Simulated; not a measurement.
Run this with the program, Python API and show what comes out.

The script, `run_plan.py`:
```python
'''What the engine would do for Zr2Sn, without solving.'''

import dft as az


def main() -> None:
    xtal = (
        az.Lattice.of((5.345457, 0.0, 0.0), (0.0, 9.688516, 0.0), (0.0, 0.0, 5.344886))
        .atom('Zr', (0.0, 0.0, 0.454698))
        .atom('Zr', (0.0, 0.322871, 0.41509))
        .atom('Zr', (0.0, 0.5, 0.909683))
        .atom('Zr', (0.0, 0.677129, 0.41509))
        .atom('Zr', (0.5, 0.0, 0.090317))
        .atom('Zr', (0.5, 0.177129, 0.58491))
        .atom('Zr', (0.5, 0.5, 0.545302))
        .atom('Zr', (0.5, 0.822871, 0.58491))
        .atom('Sn', (0.0, 0.169184, 0.929875))
        .atom('Sn', (0.0, 0.830816, 0.929875))
        .atom('Sn', (0.5, 0.330816, 0.070125))
        .atom('Sn', (0.5, 0.669184, 0.070125))
    )

    model = (
        xtal.calculation()
        .basis(21 * az.Ha)
        .occupations('Marzari-Vanderbilt', width=0.15)  # the run then minimises F = E - TS
        .kpoints(5, 3, 5)  # the mesh must be finer for metals
        .functional(az.Functional.PBESOL)
    )
    session = model.session()
    print('features:', ', '.join(session.active_features))
    print('SCF threshold (eV):', session.dr2_threshold)
    planned = session.plan(dry_run=True)
    told = planned.describe()
    for name in ('ecut_ev', 'ecutrho_ev', 'n_bands', 'nominal_top_band', 'n_pw_range', 'fft_dense', 'fft_smooth', 'n_sym_ops', 'cell_volume_ang3'):
        print(f'{name:18s} {told[name]}')
    print('irreducible k-points and weights')
    for k, weight in zip(told.kpoints_frac, told.kweights):
        print(f'  {k[0]:8.4f} {k[1]:8.4f} {k[2]:8.4f}  {weight:.5f}')


if __name__ == '__main__':
    main()
```

`python run_plan.py` gives:
```text
features: AnyPaw, Paw, PbeFamilyXc, FractionalOccupations, ColdSmearing
SCF threshold (eV): 1e-07
ecut_ev            571.4391111657479
ecutrho_ev         2285.7564446629917
n_bands            88
nominal_top_band   76
n_pw_range         [8538, 8619]
fft_dense          [45, 80, 45]
fft_smooth         [45, 75, 45]
n_sym_ops          8
cell_volume_ang3   276.8092176076285
irreducible k-points and weights
    0.0000   0.0000   0.0000  0.01333
    0.0000   0.0000   0.2000  0.02667
    0.0000   0.0000   0.4000  0.02667
    0.0000   0.3333   0.0000  0.02667
    0.0000   0.3333   0.2000  0.05333
    0.0000   0.3333   0.4000  0.05333
    0.2000   0.0000   0.0000  0.02667
    0.2000   0.0000   0.2000  0.05333
    0.2000   0.0000   0.4000  0.05333
    0.2000   0.3333   0.0000  0.05333
    0.2000   0.3333   0.2000  0.10667
    0.2000   0.3333   0.4000  0.10667
    0.4000   0.0000   0.0000  0.02667
    0.4000   0.0000   0.2000  0.05333
    0.4000   0.0000   0.4000  0.05333
    0.4000   0.3333   0.0000  0.05333
    0.4000   0.3333   0.2000  0.10667
    0.4000   0.3333   0.4000  0.10667
```

The structure comes from a database and needn't be a stable phase.

Cost: the run behind this (12 atoms in its input) took 0.7 s of wall time on one thread of Arm Neoverse V2. The host was shared with other jobs. The program was a development build.
